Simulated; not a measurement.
This script for an equation of state with a fit of SrMg3, space group Pm-3m with the program's Python interface holds a mistake.

Script `eos.py`:
```python
"""Equation of state of SrMg3."""

import dft as az
from ase.eos import EquationOfState
from ase.units import GPa
import numpy as np

VECTORS = np.array([
    [4.942526, 0.0, 0.0],
    [0.0, 4.942526, 0.0],
    [0.0, 0.0, 4.942526],
])
SITES = [
    ("Sr", [0.0, 0.0, 0.0]),
    ("Mg", [0.5, 0.5, 0.0]),
    ("Mg", [0.5, 0.0, 0.5]),
    ("Mg", [0.0, 0.5, 0.5]),
]


def crystal_on(cell):
    crystal = az.Crystal(lattice=az.Lattice.of(cell))
    for symbol, position in SITES:
        crystal = crystal.atom(symbol, position)
    return crystal

# scale the volume, keep shape and fractions
volumes, energies = [], []
for scale in np.linspace(0.88, 1.12, 7):
    cell = VECTORS * scale ** (1 / 3)
    calculation = (
        crystal_on(cell).calculation()
        .functional(az.Functional.R2SCAN)
        .basis(650)
        .occupations("fixed")
        .scf(max_iterations=85)
        .kpoints(5, 5, 5)
    )
    r = calculation.run(threads=1).report
    volumes.append(abs(np.linalg.det(cell)) / len(SITES))
    energies.append(r["free_energy_ev"] / len(SITES))
    print(f"V = {volumes[-1]:8.4f} A^3/atom  F = {energies[-1]:.5f} eV/atom")

eos = EquationOfState(volumes, energies, eos="vinet")
v0, e0, bulk = eos.fit()
print(f"V0 = {v0:.4f} A^3/atom, E0 = {e0:.5f} eV/atom, B = {bulk / GPa:.1f} GPa")
eos.plot("eos.png")
```

Running `python eos.py` prints:
```text
RunWarning: iter 1: σ=0 fill of 20 bands saw a band overlap (occupied 6.8382 eV > unoccupied 6.0187 eV) — on an unconverged iterate often a transient of an unconverged empty band; one that stands at [...]
RunWarning: a fill by count may have filled part of one level: at k-index 2 the highest filled band, 6.721959 eV, and the lowest empty band, 6.721959 eV, stand 1.670e-12 eV apart, within the solve's [...]
RunWarning: the bands overlap at the fill by count (20 filled at each k-point of a channel): the highest filled level, 6.833569 eV at k-index 0, stands 0.8218 eV over the lowest empty one, 6.011819 [...]
V =  26.5625 A^3/atom  F = -2333.41136 eV/atom
V =  27.7699 A^3/atom  F = -2333.43326 eV/atom
V =  28.9773 A^3/atom  F = -2333.44395 eV/atom
V =  30.1847 A^3/atom  F = -2333.44545 eV/atom
V =  31.3921 A^3/atom  F = -2333.43943 eV/atom
V =  32.5995 A^3/atom  F = -2333.42816 eV/atom
V =  33.8069 A^3/atom  F = -2333.41209 eV/atom
V0 = 29.7914 A^3/atom, E0 = -2333.44575 eV/atom, B = 25.4 GPa
```
(Warnings from the package without file and line, shortened, repeats left out.)

No error stopped it. What is wrong with the input all the same?

The fault: fixed occupations, though the bands overlap at this level of theory. The change:

```diff
--- before
+++ after
@@ -34,3 +34,3 @@
         .basis(650)
-        .occupations("fixed")
+        .occupations("methfessel_paxton", width=100 * az.meV)
         .scf(max_iterations=85)
```

With that change:

Running `python eos.py` prints:
```text
V =  26.5625 A^3/atom  F = -2333.48630 eV/atom
V =  27.7699 A^3/atom  F = -2333.51324 eV/atom
V =  28.9773 A^3/atom  F = -2333.52814 eV/atom
V =  30.1847 A^3/atom  F = -2333.53312 eV/atom
V =  31.3921 A^3/atom  F = -2333.52992 eV/atom
V =  32.5995 A^3/atom  F = -2333.51998 eV/atom
V =  33.8069 A^3/atom  F = -2333.50452 eV/atom
V0 = 30.2782 A^3/atom, E0 = -2333.53314 eV/atom, B = 26.7 GPa
```

Notes:
- Absolute energies stand on the zero of these potentials, so only differences at equal settings mean something.
- For a metal this k-point mesh is coarse: on a finer one energies can move by several to tens of meV an atom and pressures by half a GPa or more, differences at one mesh by less.
- The structure comes from a database of computed cells and needn't be a stable or known phase.
- Wall time of the script: 37 s on 1 thread of Arm Neoverse V2, with other jobs on the host, peak memory 0.72 GiB.

(Lines on the test bed's own set-up are left out of the output.)
